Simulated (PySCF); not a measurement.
# AtO: the SCF solver's settings, part 2 of 2

PySCF 2.14.0; each run moves one setting of the base script, with the edits that it forces. Earlier steps stand in the parts before.

### 5 DIIS space 12

Variant 3 changes DIIS space: default → 12.

Contents of input.py:

```python
from pyscf import gto, scf

mol = gto.M(
    atom='At 0 0 0; O 0 0 1.924',
    basis='jorge-dzp',
    charge=0,
    spin=1,
    verbose=4,
)
mf = scf.ROHF(mol)
mf.diis_space = 12
mf.kernel()
mf.nuc_grad_method().kernel()
mf.dip_moment()
print('orbital energies (hartree):', mf.mo_energy[..., max(0, mol.nelec[1]-3):mol.nelec[0]+3].round(4))
```

Command:

```bash
> OMP_NUM_THREADS=1 python input.py
```

Log:

```text
[... 27 set-up lines left out, the same as in an earlier log ...]
diis_space = 12
[... 8 set-up lines left out, the same as in an earlier log ...]
init E= -20100.7872754155
  HOMO = -0.405626922167602  LUMO = -0.19343593769322  gap/eV = 5.77401
cycle= 1 E= -21326.7924517533  delta_E= -1.23e+03  |g|= 7.43  |ddm|=  5.3
  HOMO = -0.140225481608507  LUMO = 0.117258661242278  gap/eV = 7.00650
cycle= 2 E= -21326.8569292341  delta_E= -0.0645  |g|= 0.67  |ddm|= 0.975
  HOMO = -0.331271526005198  LUMO = 0.0231402103544305  gap/eV = 9.64403
cycle= 3 E= -21326.7793971243  delta_E= 0.0775  |g|= 0.815  |ddm|=    1
  HOMO = -0.235805145934208  LUMO = 0.069262265853407  gap/eV = 8.30131
cycle= 4 E= -21326.945839539  delta_E= -0.166  |g|= 0.0875  |ddm|= 0.632
  HOMO = -0.22081596655708  LUMO = 0.0684954088212688  gap/eV = 7.87256
cycle= 5 E= -21326.9552722959  delta_E= -0.00943  |g|= 0.0994  |ddm|= 0.187
  HOMO = -0.229948069472915  LUMO = 0.0641990150587564  gap/eV = 8.00415
cycle= 6 E= -21326.9625061708  delta_E= -0.00723  |g|= 0.0853  |ddm|= 0.14
  HOMO = -0.24715563742085  LUMO = 0.0575994925514927  gap/eV = 8.29281
cycle= 7 E= -21326.9712992188  delta_E= -0.00879  |g|= 0.041  |ddm|= 0.302
  HOMO = -0.244763538971865  LUMO = 0.0582843631347281  gap/eV = 8.24635
cycle= 8 E= -21326.9637593261  delta_E= 0.00754  |g|= 0.0537  |ddm|= 0.278
  HOMO = -0.245179616146183  LUMO = 0.0550932395736474  gap/eV = 8.17084
cycle= 9 E= -21326.9719221669  delta_E= -0.00816  |g|= 0.012  |ddm|= 0.25
  HOMO = -0.245382404703467  LUMO = 0.0541863341184445  gap/eV = 8.15168
cycle= 10 E= -21326.9721048192  delta_E= -0.000183  |g|= 0.00366  |ddm|= 0.0504
  HOMO = -0.24246223100142  LUMO = 0.0544251572571905  gap/eV = 8.07872
cycle= 11 E= -21326.9721280543  delta_E= -2.32e-05  |g|= 0.000428  |ddm|= 0.014
  HOMO = -0.243238676466792  LUMO = 0.0544318208130505  gap/eV = 8.10003
cycle= 12 E= -21326.9721282252  delta_E= -1.71e-07  |g|= 0.000226  |ddm|= 0.000585
  HOMO = -0.243309360358154  LUMO = 0.0544262190186995  gap/eV = 8.10180
cycle= 13 E= -21326.9721283519  delta_E= -1.27e-07  |g|= 4.71e-05  |ddm|= 0.00118
  HOMO = -0.243202802284221  LUMO = 0.0544264220673956  gap/eV = 8.09890
cycle= 14 E= -21326.9721283545  delta_E= -2.59e-09  |g|= 8.97e-06  |ddm|= 0.000142
  HOMO = -0.243220417200018  LUMO = 0.0544270337118764  gap/eV = 8.09940
cycle= 15 E= -21326.9721283541  delta_E= 4.07e-10  |g|= 1.23e-05  |ddm|= 7.58e-05
  HOMO = -0.243221294008542  LUMO = 0.0544272537846897  gap/eV = 8.09943
Extra cycle  E= -21326.9721283544  delta_E= -3.06e-10  |g|= 2.07e-05  |ddm|= 7.49e-05
converged SCF energy = -21326.9721283544

******** <class 'pyscf.grad.rohf.Gradients'> for <class 'pyscf.scf.rohf.ROHF'> ********
unit = Eh/Bohr
--------------- ROHF gradients ---------------
         x                y                z
0 At     0.0000000000     0.0000000000     0.0662268816
1 O    -0.0000000000    -0.0000000000    -0.0662268816
----------------------------------------------
Dipole moment(X, Y, Z, Debye):  0.00000,  0.00000, -2.22086
orbital energies (hartree): [-0.5457 -0.4214 -0.3624 -0.2432  0.0544  0.4486  0.4525]
```

Wall time 7.8 s (1 thread of Intel Xeon 6975P-C, shared host).

Result: E(SCF) = -21326.972128 Eh (no change), 15 cycles, μ = 2.22 D, gradient on the second atom -0.0662 Eh/bohr.

### 6 Second-order solver on

Variant 4 changes second-order solver: off → on.

Contents of input.py:

```python
from pyscf import gto, scf

mol = gto.M(
    atom='At 0 0 0; O 0 0 1.924',
    basis='jorge-dzp',
    charge=0,
    spin=1,
    verbose=4,
)
mf = scf.ROHF(mol)
mf = mf.newton()
mf.kernel()
mf.nuc_grad_method().kernel()
mf.dip_moment()
print('orbital energies (hartree):', mf.mo_energy[..., max(0, mol.nelec[1]-3):mol.nelec[0]+3].round(4))
```

Command:

```bash
> OMP_NUM_THREADS=1 python input.py
```

Log:

```text
[... 20 set-up lines left out, the same as in an earlier log ...]
******** <class 'pyscf.soscf.newton_ah.SecondOrderROHF'> ********
method = SecondOrderROHF
[... 13 set-up lines left out, the same as in an earlier log ...]
******** <class 'pyscf.scf.rohf.ROHF'> Newton solver flags ********
SCF tol = 1e-09
conv_tol_grad = None
max. SCF cycles = 50
[... 2 set-up lines left out, the same as in an earlier log ...]
max_cycle_inner = 12
max_stepsize = 0.05
ah_start_tol = 1e+09
ah_level_shift = 0
ah_conv_tol = 1e-12
ah_lindep = 1e-14
ah_start_cycle = 1
ah_max_cycle = 40
ah_grad_trust_region = 2.5
kf_interval = 4
kf_trust_region = 5
canonicalization = True
Set conv_tol_grad to 3.16228e-05
  HOMO = -0.405626922167602  LUMO = -0.19343593769322  gap/eV = 5.77401
Initial guess E= -21326.7924517533  |g|= 7.43228
macro= 0  E= -21326.9597858554  delta_E= -0.167334  |g|= 6.10777  2 KF 14 JK
macro= 1  E= -21326.9721283543  delta_E= -0.0123425  |g|= 6.02268e-05  5 KF 19 JK
macro= 2  E= -21326.9721283544  delta_E= -1.41881e-10  |g|= 1.7233e-05  1 KF 3 JK
Canonicalize SCF orbitals
macro X = 3  E=-21326.9721283544  |g|= 1.7233e-05  total 9 KF 40 JK
converged SCF energy = -21326.9721283544

******** <class 'pyscf.grad.rohf.Gradients'> for <class 'pyscf.soscf.newton_ah.SecondOrderROHF'> ********
unit = Eh/Bohr
--------------- SecondOrderROHF gradients ---------------
         x                y                z
0 At    -0.0000000000    -0.0000000000     0.0662247684
1 O     0.0000000000     0.0000000000    -0.0662247684
----------------------------------------------
Dipole moment(X, Y, Z, Debye):  0.00000,  0.00000, -2.22099
orbital energies (hartree): [-0.5457 -0.4214 -0.3624 -0.2432  0.0544  0.4486  0.4525]
```

It took 8.4 s on 1 thread of Intel Xeon 6975P-C, shared host.

Result: E(SCF) = -21326.972128 Eh (no change), 3 macro-iterations, μ = 2.22 D, gradient on the second atom -0.0662 Eh/bohr.

### 7 Initial guess mod_huckel

Variant 5 changes initial guess: minao → mod_huckel.

Contents of input.py:

```python
from pyscf import gto, scf

mol = gto.M(
    atom='At 0 0 0; O 0 0 1.924',
    basis='jorge-dzp',
    charge=0,
    spin=1,
    verbose=4,
)
mf = scf.ROHF(mol)
mf.init_guess = 'mod_huckel'
mf.kernel()
mf.nuc_grad_method().kernel()
mf.dip_moment()
print('orbital energies (hartree):', mf.mo_energy[..., max(0, mol.nelec[1]-3):mol.nelec[0]+3].round(4))
```

Command:

```bash
> OMP_NUM_THREADS=1 python input.py
```

Log:

```text
[... 22 set-up lines left out, the same as in an earlier log ...]
initial guess = mod_huckel
[... 13 set-up lines left out, the same as in an earlier log ...]
Initial guess from on-the-fly Huckel, doi:10.1021/acs.jctc.8b01089,
employing the updated GWH rule from doi:10.1021/ja00480a005.
Initial guess from on-the-fly Huckel, doi:10.1021/acs.jctc.8b01089,
employing the updated GWH rule from doi:10.1021/ja00480a005.
[... 19 set-up lines left out, the same as in an earlier log ...]
init E= -20025.7903695014
cycle= 1 E= -21251.9623195468  delta_E= -1.23e+03  |g|=    0  |ddm|= 7.04
cycle= 2 E= -21252.0534848768  delta_E= -0.0912  |g|=    0  |ddm|=  1.5
cycle= 3 E= -21252.0551311773  delta_E= -0.00165  |g|=    0  |ddm|= 0.184
cycle= 4 E= -21252.0552837331  delta_E= -0.000153  |g|=    0  |ddm|= 0.0802
cycle= 5 E= -21252.0552871629  delta_E= -3.43e-06  |g|=    0  |ddm|= 0.00578
cycle= 6 E= -21252.0552872164  delta_E= -5.34e-08  |g|=    0  |ddm|= 0.00295
cycle= 7 E= -21252.0552872165  delta_E= -1.56e-10  |g|=    0  |ddm|= 6.18e-05
Extra cycle  E= -21252.0552872164  delta_E= 1.2e-10  |g|=    0  |ddm|= 1.77e-06
Atomic HF for atom  At  converged. SCF energy = -21252.0552872164

******** <class 'pyscf.scf.atom_hf.AtomSphAverageRHF'> ********
method = AtomSphAverageRHF
initial guess = minao
damping factor = 0
level_shift factor = 0
DIIS = <class 'pyscf.scf.diis.CDIIS'>
diis_start_cycle = 1
diis_space = 8
diis_damp = 0
SCF conv_tol = 1e-09
SCF conv_tol_grad = None
SCF max_cycles = 50
direct_scf = True
direct_scf_tol = 1e-13
atom = O
Set gradient conv threshold to 3.16228e-05
[... 1 set-up line as earlier in the session ...]
init E= -74.2740362349288
cycle= 1 E= -74.2838431571816  delta_E= -0.00981  |g|=    0  |ddm|= 0.148
cycle= 2 E= -74.2844005787952  delta_E= -0.000557  |g|=    0  |ddm|= 0.0624
cycle= 3 E= -74.2845124999528  delta_E= -0.000112  |g|=    0  |ddm|= 0.0179
cycle= 4 E= -74.2845152995821  delta_E= -2.8e-06  |g|=    0  |ddm|= 0.00382
cycle= 5 E= -74.2845153001518  delta_E= -5.7e-10  |g|=    0  |ddm|= 4.31e-05
Extra cycle  E= -74.2845153001518  delta_E= -4.26e-14  |g|=    0  |ddm|= 8.34e-07
Atomic HF for atom  O  converged. SCF energy = -74.2845153001518

[... the frontier-level lines of each cycle are left out ...]



init E= -21326.7088763732
cycle= 1 E= -21326.7489301156  delta_E= -0.0401  |g|= 0.927  |ddm|= 1.59
cycle= 2 E= -21326.4646479519  delta_E= 0.284  |g|= 1.39  |ddm|= 1.99
cycle= 3 E= -21326.9459517991  delta_E= -0.481  |g|= 0.182  |ddm|= 1.65
cycle= 4 E= -21326.9596427408  delta_E= -0.0137  |g|= 0.122  |ddm|= 0.206
cycle= 5 E= -21326.968368522  delta_E= -0.00873  |g|= 0.0792  |ddm|= 0.197
cycle= 6 E= -21326.9713682562  delta_E= -0.003  |g|= 0.0337  |ddm|= 0.109
cycle= 7 E= -21326.9719220757  delta_E= -0.000554  |g|= 0.023  |ddm|= 0.0855
cycle= 8 E= -21326.9720973432  delta_E= -0.000175  |g|= 0.00411  |ddm|= 0.0388
cycle= 9 E= -21326.9721239873  delta_E= -2.66e-05  |g|= 0.00129  |ddm|= 0.0211
cycle= 10 E= -21326.9721283363  delta_E= -4.35e-06  |g|= 0.000239  |ddm|= 0.00598
cycle= 11 E= -21326.9721283381  delta_E= -1.83e-09  |g|= 8.37e-05  |ddm|= 0.000506
cycle= 12 E= -21326.9721283536  delta_E= -1.55e-08  |g|= 2.49e-05  |ddm|= 0.000457
cycle= 13 E= -21326.9721283545  delta_E= -9.2e-10  |g|= 2.16e-06  |ddm|= 7.3e-05
Extra cycle  E= -21326.9721283545  delta_E= 1.82e-11  |g|= 1.68e-06  |ddm|= 7.73e-06
converged SCF energy = -21326.9721283545

******** <class 'pyscf.grad.rohf.Gradients'> for <class 'pyscf.scf.rohf.ROHF'> ********
unit = Eh/Bohr
--------------- ROHF gradients ---------------
         x                y                z
0 At     0.0000000000     0.0000000000     0.0662232274
1 O    -0.0000000000    -0.0000000000    -0.0662232274
----------------------------------------------
Dipole moment(X, Y, Z, Debye): -0.00000, -0.00000, -2.22100
orbital energies (hartree): [-0.5457 -0.4214 -0.3624 -0.2432  0.0544  0.4486  0.4525]
```

It took 8.5 s on 1 thread of Intel Xeon 6975P-C, shared host.

Result: E(SCF) = -21326.972128 Eh (no change), 13 cycles, μ = 2.22 D, gradient on the second atom -0.0662 Eh/bohr.

### 8 Comparison

This closing draws on all 2 parts.

```csv
run,E(SCF) (hartree),from base (eV),cycles,SCF dipole (D)
base,-21326.972128,0,16,2.22
initial guess atom,-21326.972128,0.0000,16,2.22
initial guess 1e,-21326.972128,0.0000,19,2.22
DIIS space 12,-21326.972128,0.0000,15,2.22
second-order solver on,-21326.972128,0.0000,3 macro,2.22
initial guess mod_huckel,-21326.972128,0.0000,13,2.22
```

Wall time on 1 thread of Intel Xeon 6975P-C, shared host, start-up included: base 8.5 s; initial guess atom 8.6 s; initial guess 1e 8 s; DIIS space 12 7.8 s; second-order solver on 8.4 s; initial guess mod_huckel 8.5 s.

Distance from each run's final energy (log10 hartree) by cycle:

```
                     run  cycle 1  cycle 2  cycle 3  cycle 5  cycle 8  cycle 12
                    base     -0.7     -0.9     -0.7     -1.8     -2.1      -6.9
      initial guess atom     -0.8     -0.7     -1.5     -1.8     -2.1      -6.0
        initial guess 1e      2.9      2.2      2.1      0.5     -1.3      -2.7
           DIIS space 12     -0.7     -0.9     -0.7     -1.8     -2.1      -6.9
  second-order solver on     -1.9    -10.0    < -11     done     done      done
initial guess mod_huckel     -0.7     -0.3     -1.6     -2.4     -4.5      -9.0
```

With initial guess atom or initial guess 1e or DIIS space 12 or second-order solver on or initial guess mod_huckel the SCF ends at the base energy. The base needs 16 cycles and the run with initial guess 1e needs 19.
